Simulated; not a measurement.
# ScCo (Pm-3m): convergence with scf convergence dr2 threshold

Aim: find how far scf convergence dr2 threshold must go before the results for ScCo settle, at r2SCAN. This setting moves, with any that are tied to it; all else stays.

Program: an electronic-structure code. These are calculated values, not measurements. Logs are shortened: lines on timing, memory, paths and dates and some standing lists are left out, and cuts for length are marked.

## Step 1: The crystal as given

Symmetry: Pm-3m, No. 221, cubic system. The conventional cell has a = 3.145 Å, b = 3.145 Å, c = 3.145 Å, α = 90.00°, β = 90.00°, γ = 90.00°. Co (site symmetry m-3m) has 8 Sc at 2.72 Å as nearest neighbours. Sc (site symmetry m-3m) has 8 Co at 2.72 Å as nearest neighbours.

## Step 2: With scf convergence dr2 threshold 0.01

Contents of input.yaml:

```yaml
crystal:
  lattice:
    - [3.145, 0.0, 0.0]
    - [0.0, 3.145, 0.0]
    - [0.0, 0.0, 3.145]
  atoms:
    - { symbol: Co, position: [0.0, 0.0, 0.0], spin: 2.0 }
    - { symbol: Sc, position: [0.5, 0.5, 0.5] }
hamiltonian:
  xc: r2scan
  pseudopotentials: { kind: paw }
magnetization:
  spin_polarized: true
kpoints:
  mp_grid: { grid: [7, 7, 7] }
scf:
  occupations: { method: fermi_dirac, width: 0.1 }
  convergence: { dr2_threshold: 0.01 }
output:
  forces: true
  stress: true
  eigenvalues: true
```

Potentials or basis: built-in PAW.

Started as:

```sh
dft run input.yaml --threads 2 --pin off --max-ram 5632MiB --backend cpu --events-out ev --progress --plain --runs-dir out
```

Run time: 8.9 s. Hardware: 2 threads of Intel Xeon at 2.50GHz (Skylake/Cascade Lake), shared host; peak memory 0.41 GiB.

What came out:

```
Free energy            : -7272.7442 eV
Pressure               : -0.6 GPa
Band gap on the k mesh : none (metal or under the smearing width)
Net moment             : 0.23 μB per cell
Absolute moment        : 2.10 μB per cell
Site moments           : Co +1.11; Sc -0.39 μB
```

## Step 3: With scf convergence dr2 threshold 0.001

input.yaml: that of step 2 with these lines changed.

```diff
@@ -17,3 +17,3 @@
   occupations: { method: fermi_dirac, width: 0.1 }
-  convergence: { dr2_threshold: 0.01 }
+  convergence: { dr2_threshold: 0.001 }
 output:
```

Potentials or basis: built-in PAW.

Started as:

```sh
dft run input.yaml --threads 2 --pin off --max-ram 5632MiB --backend cpu --events-out ev --progress --plain --runs-dir out
```

Run time: 9.9 s. Hardware: 2 threads of Intel Xeon at 2.50GHz (Skylake/Cascade Lake), shared host; peak memory 0.41 GiB.

Results:

```
Free energy            : -7272.7443 eV
Pressure               : -0.7 GPa
Band gap on the k mesh : none (metal or under the smearing width)
Net moment             : 0.23 μB per cell
Absolute moment        : 2.09 μB per cell
Site moments           : Co +1.11; Sc -0.39 μB
```

## Step 4: With scf convergence dr2 threshold 0.0001

input.yaml: that of step 3 with these lines changed.

```diff
@@ -17,3 +17,3 @@
   occupations: { method: fermi_dirac, width: 0.1 }
-  convergence: { dr2_threshold: 0.001 }
+  convergence: { dr2_threshold: 0.0001 }
 output:
```

Started as:

```sh
dft run input.yaml --threads 2 --pin off --max-ram 5632MiB --backend cpu --events-out ev --progress --plain --runs-dir out
```

It took 13 s on 2 threads of Intel Xeon at 2.50GHz (Skylake/Cascade Lake), shared host; peak memory 0.4 GiB.

Results:

| Quantity | Value |
| --- | --- |
| Free energy | -7272.7444 eV |
| Pressure | -0.7 GPa |
| Band gap on the k mesh | none (metal or under the smearing width) |
| Net moment | 0.22 μB per cell |
| Absolute moment | 2.08 μB per cell |
| Site moments | Co +1.10; Sc -0.39 μB |

## Step 5: With scf convergence dr2 threshold 1e-05

input.yaml: that of step 4 with these lines changed.

```diff
@@ -17,3 +17,3 @@
   occupations: { method: fermi_dirac, width: 0.1 }
-  convergence: { dr2_threshold: 0.0001 }
+  convergence: { dr2_threshold: 1.0e-05 }
 output:
```

Started as:

```sh
dft run input.yaml --threads 2 --pin off --max-ram 5632MiB --backend cpu --events-out ev --progress --plain --runs-dir out
```

Wall time 11 s (2 threads of Intel Xeon at 2.50GHz (Skylake/Cascade Lake), shared host); peak memory 0.41 GiB.

Results:

| Item | Value |
| --- | --- |
| Free energy | -7272.7444 eV |
| Pressure | -0.7 GPa |
| Band gap on the k mesh | none (metal or under the smearing width) |
| Net moment | 0.22 μB per cell |
| Absolute moment | 2.08 μB per cell |
| Site moments | Co +1.10; Sc -0.39 μB |

## Step 6: With scf convergence dr2 threshold 1e-06

input.yaml: that of step 5 with these lines changed.

```diff
@@ -17,3 +17,3 @@
   occupations: { method: fermi_dirac, width: 0.1 }
-  convergence: { dr2_threshold: 1.0e-05 }
+  convergence: { dr2_threshold: 1.0e-06 }
 output:
```

Potentials or basis: built-in PAW.

Started as:

```sh
dft run input.yaml --threads 2 --pin off --max-ram 5632MiB --backend cpu --events-out ev --progress --plain --runs-dir out
```

Wall time 13 s (2 threads of Intel Xeon at 2.50GHz (Skylake/Cascade Lake), shared host); peak memory 0.41 GiB.

Results (log left out):

```yaml
Free_energy: -7272.7444 eV
Pressure: -0.7 GPa
Band_gap_on_the_k_mesh: none (metal or under the smearing width)
Net_moment: 0.22 μB per cell
Absolute_moment: 2.08 μB per cell
Site_moments: Co +1.10; Sc -0.39 μB
```

## Step 7: With scf convergence dr2 threshold 1e-07

input.yaml: that of step 6 with these lines changed.

```diff
@@ -17,3 +17,3 @@
   occupations: { method: fermi_dirac, width: 0.1 }
-  convergence: { dr2_threshold: 1.0e-06 }
+  convergence: { dr2_threshold: 1.0e-07 }
 output:
```

Started as:

```sh
dft run input.yaml --threads 2 --pin off --max-ram 5632MiB --backend cpu --events-out ev --progress --plain --runs-dir out
```

Run time: 13 s. Hardware: 2 threads of Intel Xeon at 2.50GHz (Skylake/Cascade Lake), shared host; peak memory 0.41 GiB.

The run converged. Its results:

| Item | Value |
| --- | --- |
| Free energy | -7272.7444 eV |
| Pressure | -0.7 GPa |
| Band gap on the k mesh | none (metal or under the smearing width) |
| Net moment | 0.22 μB per cell |
| Absolute moment | 2.08 μB per cell |
| Site moments | Co +1.10; Sc -0.39 μB |

## Step 8: With scf convergence dr2 threshold 1e-09

input.yaml: that of step 7 with these lines changed.

```diff
@@ -17,3 +17,3 @@
   occupations: { method: fermi_dirac, width: 0.1 }
-  convergence: { dr2_threshold: 1.0e-07 }
+  convergence: { dr2_threshold: 1.0e-09 }
 output:
```

Started as:

```sh
dft run input.yaml --threads 2 --pin off --max-ram 5632MiB --backend cpu --events-out ev --progress --plain --runs-dir out
```

It took 14 s on 2 threads of Intel Xeon at 2.50GHz (Skylake/Cascade Lake), shared host; peak memory 0.41 GiB.

The run converged. Its results:

```yaml
Free_energy: -7272.7444 eV
Pressure: -0.7 GPa
Band_gap_on_the_k_mesh: none (metal or under the smearing width)
Net_moment: 0.22 μB per cell
Absolute_moment: 2.08 μB per cell
Site_moments: Co +1.10; Sc -0.39 μB
```

## Step 9: With scf convergence dr2 threshold 1e-11

input.yaml: that of step 8 with these lines changed.

```diff
@@ -17,3 +17,3 @@
   occupations: { method: fermi_dirac, width: 0.1 }
-  convergence: { dr2_threshold: 1.0e-09 }
+  convergence: { dr2_threshold: 1.0e-11 }
 output:
```

Potentials or basis: built-in PAW.

Started as:

```sh
dft run input.yaml --threads 2 --pin off --max-ram 5632MiB --backend cpu --events-out ev --progress --plain --runs-dir out
```

The log of the run:

```text
Warning: RAYON_NUM_THREADS=2 ignored (pool sized by the plan → 2); use --threads N
Engine: dft, x86_64-unknown-linux-gnu
Pseudopotentials: kind: paw
Pseudopotential: Co, paw, valence charge 17, recommended cutoff 500 eV (meta_gga), Co.paw
Pseudopotential: Sc, paw, valence charge 11, recommended cutoff 500 eV (meta_gga), Sc.paw
Functional definition: r2SCAN
  parameter k0 = 0.174
  parameter k1 = 0.065
  parameter a1 = 4.9479
  exchange = r2scan_x(k0 = k0, k1 = k1, a1 = a1)
  correlation = r2scan_c
Crystal: 2 atoms, lattice volume = 31.107 Å³
Basis set: ecut = 500 eV, 751 PW (Γ), exchange–correlation on 96×96×96 points (64 copies of the dense FFT grid, shifted against one another)
Bands: 19, of which v1, the nominal top of the filled ones, is band 14 counted from 1 (13 counted from 0)
Symmetry: 48 space group operations
Space group: Pm-3m (ITA 221), of the structure as read, at distance tolerance 3.1e-5 Å
Magnetic group: BNS 221.92 (UNI 1594), of the structure as read, at distance tolerance 3.1e-5 Å
k-points: 20 of 343
Non-local potential: Co, projectors of the file, l = 0: 3, l = 1: 2, l = 2: 3, l = 3: 1
Non-local potential: Sc, projectors of the file, l = 0: 3, l = 1: 2, l = 2: 3, l = 3: 1
PAW form: soft (Blöchl's): semilocal exchange-correlation on the pseudo side does not see the compensation charge
PAW frozen core: Co, regenerated for the run's functional (the file was generated under x = pbe(κ = 0.804, μ = 0.2195149727645171), c = pbe(β = 0.06672455060314922))
PAW frozen core: Sc, regenerated for the run's functional (the file was generated under x = pbe(κ = 0.804, μ = 0.2195149727645171), c = pbe(β = 0.06672455060314922))
PAW one-centre angular grid: Co, 590 points (default); XC on 160 Gauss nodes
PAW one-centre angular grid: Sc, 590 points (default); XC on 160 Gauss nodes
Initial density: superposition of atomic densities (chi_scale 0.1, normalization cell)
Starting moments: Σ|m| = 2 μB on 1 of 2 sites
Initial wavefunctions: pseudopotential atomic-orbital guess
Functional: x = r2scan, c = r2scan; τ floored in thin density (d = 2e-4 eV/Å³)
iter 1 solved again at ethr=2.04e-3 eV; its pass at ethr=3.10e-3 eV (dr2=5.71e-1 eV) is discarded
SCF iter   1: F=—  HF=-7271.673687 eV  |F-HF|=—  |Δ(HF+E_count)|=         —  Δρ=3.20e-2 (↑3.04e-2 ↓3.20e-2)  dr2=7.41e-1  dr2_τ=8.30e-3  dr2_m=5.56e-2  M=1.320 μB ∫|m|=2.204 μB  β_m=0.88  ethr=2.04e-3  ⟨swp⟩=2.1  Hψ=4307  notcnv=0
Mixer restart at iter 1: flushing history
preconditioner: auto → none  [metal: Δε(μ)=0.028 eV  Ē_g=13.686 eV  σ=0.100 eV  W_gap=0.07  n_scr=6 (ndim 8)  ℏωp=28.2 eV  f_vac=0.000  D(μ)=2.72/eV (n_scr^D=26)  sad-step TF]
SCF iter   2: F=—  HF=-7271.705348 eV  |F-HF|=—  |Δ(HF+E_count)|=   3.17e-2  Δρ=2.10e-2 (↑1.88e-2 ↓2.10e-2)  dr2=4.84e-1  dr2_τ=2.15e-3  dr2_m=1.28e-2  M=1.083 μB ∫|m|=2.333 μB  β_m=1.00  ethr=2.04e-3  ⟨swp⟩=2.1  Hψ=1389  notcnv=0  defer=1  κ⁻¹=1.0e0(r=1)
[... 12 lines left out ...]
SCF iter  13: F=—  HF=-7272.744388 eV  |F-HF|=—  |Δ(HF+E_count)|=   2.29e-5  Δρ=5.96e-5 (↑5.96e-5 ↓2.75e-5)  dr2=1.05e-6  dr2_τ=7.76e-9  dr2_m=2.69e-7  M=0.224 μB ∫|m|=2.079 μB  β_m=1.00  ethr=4.78e-8  ⟨swp⟩=2.0  Hψ=1295  notcnv=0  defer=1  κ⁻¹=8.8e-9(r=8)
SCF iter  14: F=—  HF=-7272.744391 eV  |F-HF|=—  |Δ(HF+E_count)|=   3.47e-6  Δρ=3.38e-5 (↑3.38e-5 ↓3.26e-5)  dr2=1.32e-6  dr2_τ=5.29e-9  dr2_m=3.97e-9  M=0.224 μB ∫|m|=2.077 μB  β_m=1.00  ethr=3.76e-9  ⟨swp⟩=2.0  Hψ=1331  notcnv=0  defer=1  κ⁻¹=5.9e-9(r=8)
SCF iter  15: F=—  HF=-7272.744394 eV  |F-HF|=—  |Δ(HF+E_count)|=   3.06e-6  Δρ=2.33e-5 (↑3.66e-6 ↓2.33e-5)  dr2=1.45e-7  dr2_τ=1.07e-9  dr2_m=4.49e-8  M=0.224 μB ∫|m|=2.077 μB  β_m=1.00  ethr=3.76e-9  ⟨swp⟩=2.5  Hψ=1337  notcnv=0  defer=1  κ⁻¹=6.5e-8(r=8)
SCF iter  16: F=—  HF=-7272.744394 eV  |F-HF|=—  |Δ(HF+E_count)|=   1.64e-7  Δρ=7.55e-6 (↑3.77e-6 ↓7.55e-6)  dr2=8.59e-9  dr2_τ=1.72e-10  dr2_m=6.74e-9  M=0.224 μB ∫|m|=2.077 μB  β_m=1.00  ethr=5.20e-10  ⟨swp⟩=2.4  Hψ=1263  notcnv=0  defer=1  κ⁻¹=1.1e-7(r=8)
SCF iter  17: F=—  HF=-7272.744394 eV  |F-HF|=—  |Δ(HF+E_count)|=   2.94e-8  Δρ=4.63e-6 (↑1.64e-6 ↓4.63e-6)  dr2=4.43e-9  dr2_τ=5.67e-11  dr2_m=2.26e-9  M=0.224 μB ∫|m|=2.077 μB  β_m=1.00  ethr=3.07e-11  ⟨swp⟩=2.0  Hψ=1310  notcnv=0  defer=1  κ⁻¹=4.4e-7(r=8)
SCF iter  18: F=—  HF=-7272.744395 eV  |F-HF|=—  |Δ(HF+E_count)|=   1.68e-8  Δρ=6.39e-7 (↑3.56e-7 ↓6.39e-7)  dr2=1.14e-10  dr2_τ=1.88e-12  dr2_m=5.45e-11  M=0.224 μB ∫|m|=2.076 μB  β_m=1.00  ethr=1.58e-11  ⟨swp⟩=2.0  Hψ=1330  notcnv=0  defer=1  κ⁻¹=8.1e-8(r=8)
SCF iter  19: F=—  HF=-7272.744395 eV  |F-HF|=—  |Δ(HF+E_count)|=   2.69e-9  Δρ=2.59e-7 (↑1.13e-7 ↓2.59e-7)  dr2=4.73e-11  dr2_τ=3.15e-13  dr2_m=3.65e-12  M=0.224 μB ∫|m|=2.076 μB  β_m=1.00  ethr=1.00e-12  ⟨swp⟩=2.0  Hψ=1331  notcnv=0  defer=1  κ⁻¹=2.6e-8(r=8)
SCF iter  20: F=—  HF=-7272.744395 eV  |F-HF|=—  |Δ(HF+E_count)|=  4.18e-10  Δρ=3.77e-7 (↑6.93e-8 ↓3.77e-7)  dr2=5.97e-11  dr2_τ=2.60e-13  dr2_m=1.01e-11  M=0.224 μB ∫|m|=2.076 μB  β_m=1.00  ethr=1.00e-12  ⟨swp⟩=2.0  Hψ=908  notcnv=0  defer=1  κ⁻¹=1.7e-8(r=8)
SCF iter  21: F=—  HF=-7272.744395 eV  |F-HF|=—  |Δ(HF+E_count)|=  2.62e-10  Δρ=7.90e-8 (↑4.37e-8 ↓7.90e-8)  dr2=4.93e-13  dr2_τ=2.32e-14  dr2_m=9.88e-13  M=0.224 μB ∫|m|=2.076 μB  β_m=1.00  ethr=1.00e-12  ⟨swp⟩=2.0  Hψ=1286  notcnv=0  defer=1  κ⁻¹=3.2e-8(r=8)
SCF iter  22: F=—  HF=-7272.744395 eV  |F-HF|=—  |Δ(HF+E_count)|=  1.55e-11  Δρ=9.79e-9 (↑6.48e-9 ↓9.79e-9)  dr2=2.76e-14  dr2_τ=2.93e-15  dr2_m=7.54e-15  M=0.224 μB ∫|m|=2.076 μB  β_m=1.00  ethr=1.00e-12  ⟨swp⟩=1.1  Hψ=766  notcnv=0  defer=1  κ⁻¹=1.8e-8(r=8)
SCF iter  23: F=-7272.744395 eV  HF=-7272.744395 eV  |F-HF|=9.09e-13  |Δ(HF+E_count)|=  2.73e-12  Δρ=2.66e-8 (↑5.11e-9 ↓2.66e-8)  dr2=2.52e-13  dr2_τ=2.92e-15  dr2_m=3.71e-14  M=0.224 μB ∫|m|=2.076 μB  ethr=1.00e-12  ⟨swp⟩=3.2  Hψ=2465  notcnv=0
SCF 1 converged in 23 iterations: F = -7272.744395 eV  dr2 = 2.52e-13
this state was not tested for a lower state beside it, because the mixer in use, unlike msr1, does not test its closes by its own steps (another_mixer; see scf.mixing.algorithm and scf.lower_state_search)
SCF converged after 23 iterations
Magnetization: 0.2238 μB (14.1119 up, 13.8881 down)
Absolute magnetization: 2.0774 μB (∫|ρ↑−ρ↓|, with the PAW one-centre terms)
Spin contamination: 0.5632 ħ² per cell (⟨S²⟩ above its minimum at these occupations)
Per-site moments (μB) at R_I (Å): [(1.1004053456857847, 1.1235055816470996), (-0.38938094071118556, 1.1235055816470996)]
Free energy (F): -7272.744395 eV
Harris-Foulkes:  -7272.744395 eV  (|F-HF|=9.09e-13)
Internal energy: -7272.714893 eV  (E = F + TS)
E sigma→0 (E₀):  -7272.729644 eV
Entropy (-TS):   -0.029501 eV (-14.751 meV/atom)
Fermi energy:    13.693615 eV
--- Per-component energies (eV) ---
  E_band       = -464.190607
  E_kinetic    = 720.181298
  E_local      = -4125.561457  (includes V_loc(G=0)·N_el)
  E_nonlocal   = 540.472691
  E_hartree    = 1692.616038
  E_xc         = -258.629496
  E_vxc        = -372.984140  (∫ρ·V_xc dr)
  E_paw        = -2491.531855  (= ΣΔE_a)
  E_vpaw       = -635.836748  (= ΣTr[D̂ρ^β])
  E_aug_tail   = 0.000035  (compensation charges beyond the density's cutoff)
  E_vtau       = 24.305670  (kinetic-family band-sum trace: ∫τ·v_τ [+ j·A + Jᵃ·Aᵃ] dr)
  E_ewald      = -3349.728448
  E_core_change = -0.533698  (= ΣΔE_core)
  E_smearing   = -0.029501  (= −TS)
  E_closure    = -0.000000  (closes the sum)
  Σ components = -7272.744395   (vs F -7272.744395, Δ=0.00e0)
--- Forces (eV/Å), atoms counted from 1 ---
  atom   1  Co    -0.00000000     0.00000000    -0.00000000
  atom   2  Sc     0.00000000    -0.00000000     0.00000000
  max |Σ_I F_I| component: 5.26e-30 eV/Å
--- Stress (GPa, compression-positive) ---
       -0.741550       0.000000       0.000000
        0.000000      -0.741550       0.000000
        0.000000       0.000000      -0.741550
  P = ⅓ Tr σ = -0.7415 GPa (-7.415 kbar)
--- Band table (eV; the first three rows and the last of 40) ---
  k-point 0 ↑: bands = ["-85.0490", "-46.8804", "-46.8804", "-46.8804", "-36.8375", "-14.3538", "-14.3538", "-14.3538", "7.3384", "10.4563", "10.4563", "12.3833", "12.3833", "12.3833", "15.7768", "15.7768", "18.6296", "18.6296", "18.6296"]
  k-point 1 ↑: bands = ["-85.0489", "-46.8828", "-46.8802", "-46.8802", "-36.8311", "-14.4172", "-14.3490", "-14.3490", "7.7146", "10.5587", "10.5917", "12.3500", "12.3500", "12.4181", "15.6836", "15.7509", "18.0296", "18.0296", "18.5849"]
  k-point 2 ↑: bands = ["-85.0486", "-46.8881", "-46.8798", "-46.8798", "-36.8165", "-14.5573", "-14.3381", "-14.3381", "8.7539", "10.8090", "10.9086", "12.2796", "12.2796", "12.4984", "15.1460", "15.4505", "17.0923", "17.0923", "18.4823"]
  k-point 19 ↓: bands = ["-83.1062", "-45.0067", "-45.0067", "-45.0067", "-37.1528", "-15.0146", "-15.0133", "-15.0133", "11.9690", "12.1312", "12.1312", "12.2461", "12.5613", "12.5613", "15.3665", "15.3665", "18.5759", "18.5759", "20.6285"]
```

Wall time 14 s (2 threads of Intel Xeon at 2.50GHz (Skylake/Cascade Lake), shared host); peak memory 0.41 GiB.

Results:

| Quantity | Value |
| --- | --- |
| Free energy | -7272.7444 eV |
| Pressure | -0.7 GPa |
| Band gap on the k mesh | none (metal or under the smearing width) |
| Net moment | 0.22 μB per cell |
| Absolute moment | 2.08 μB per cell |
| Site moments | Co +1.10; Sc -0.39 μB |

## Step 10: Summary

```tsv
scf convergence dr2 threshold	energy less the tightest run, at zero smearing (meV/atom)	pressure (GPa)	absolute moment (μB)	SCF cycles	CPU time (s)	peak memory (GiB)
0.01	0.12	-0.60	2.10	11	14	0.41
0.001	0.06	-0.66	2.09	12	15	0.41
0.0001	0.01	-0.72	2.08	15	18	0.4
1e-05	0.00	-0.73	2.08	15	16	0.41
1e-06	0.00	-0.74	2.08	16	16	0.41
1e-07	0.00	-0.74	2.08	17	16	0.41
1e-09	0.00	-0.74	2.08	21	18	0.41
1e-11	0.00	-0.74	2.08	23	19	0.41
```

Against the tightest run, the energy stays within 1 meV/atom from 0.01 on; the pressure stays within 0.1 GPa from 0.001 on; the absolute moment stays within 0.02 μB from 0.001 on. The tightest run that finished is the yardstick and may itself not be fully converged.

Caveats: the magnetic or orbital state may not be the lowest; the PAW data sets come from PBE, with cores solved anew for the run's functional, which leaves a small shift of forces and pressure.
